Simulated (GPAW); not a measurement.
Ge3Pd:

```
Pd Ge
1.0
     4.14202    0.00000    0.00000
     0.00000    4.14202    0.00000
     0.00000    0.00000    4.14202
Pd Ge
1 3
Direct
  0.00000 0.00000 0.00000
  0.50000 0.50000 0.00000
  0.50000 0.00000 0.50000
  0.00000 0.50000 0.50000
```

The cell comes from a database or a generator and needn't be the stable form of this composition.

- Program: GPAW 26.7.0
- Task: relaxation of cell and atoms
- Functional: PBEsol
- Potentials or basis: PAW data sets generated in the run's folder for this functional
- Cutoff: 600 eV
- Basis: pw
- k mesh: 7 × 7 × 7
- Occupations: fermi-dirac, width 0.05 eV
- Spin: no spin polarisation

At the start: pressure -4.8 GPa; volume 17.77 Å³/atom.

Problem. Where does the relaxation end?

Solution. Over 4 steps the energy falls by 14.6 meV/atom and the volume is 16.86 Å³/atom (-5.1 %); space group Pm-3m (No. 221, to 0.05 Å).

Step by step:
```csv
step,energy change (eV),largest force (eV/Å),pressure (GPa),volume (Å³)
1,0.0000,0.0000,-4.80,71.06
2,-0.0116,0.0000,-4.34,70.66
3,-0.0579,0.0000,0.45,67.13
4,-0.0583,0.0000,-0.03,67.43
```

Final structure:
```
Pd Ge
1.0
     4.07030    0.00000    0.00000
     0.00000    4.07030    0.00000
     0.00000    0.00000    4.07030
Pd Ge
1 3
Direct
  0.00000 0.00000 0.00000
  0.50000 0.50000 0.00000
  0.50000 0.00000 0.50000
  0.00000 0.50000 0.50000
```

Caveat: the real-space grid changes only in steps as the cell moves.

Timing: the PBEsol cell relaxation behind this (4 atoms in its input) took 87 s (wall time) on one thread of Arm Neoverse V2. The host was shared with other jobs, which can slow a run.
